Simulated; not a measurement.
TeAs: equation of state with PBEsol

Crystal: TeAs.

```xyz
2
Lattice="0.0000 2.9677 2.9677 2.9677 0.0000 2.9677 2.9677 2.9677 0.0000" Properties=species:S:1:pos:R:3 pbc="T T T"
Te    2.9677    2.9677    2.9677
As    0.0000    0.0000    0.0000
```

The cell comes from a database or a generator and needn't be the stable form of this composition.

```yaml
Program: an electronic-structure code
Task: equation of state
Functional: PBEsol
Potentials_or_basis: all-electron LAPW, scalar-relativistic
Basis_error_allowed: 0.001 eV/atom
k_mesh: 8 × 8 × 8
Occupations: fermi-dirac, width 0.05 eV
Spin: no spin polarisation
```

| Quantity | Value |
| --- | --- |
| Equilibrium volume | 25.05 Å³/atom |
| Bulk modulus | 72 GPa |
| Pressure derivative of the bulk modulus | 4.4 |

Energy against volume, from the lowest point:
```tsv
volume (Å³/atom)	energy (meV/atom)
24.568	2.16
25.091	0.00
25.614	2.69
26.136	9.71
26.659	20.61
27.182	34.98
27.705	52.43
```

All runs of the series together: 42 s on 1 thread of AMD EPYC 7R43 64-Core Processor (Zen 3) (shared host).

The run has no spin-orbit coupling, so splittings on Te are missing.
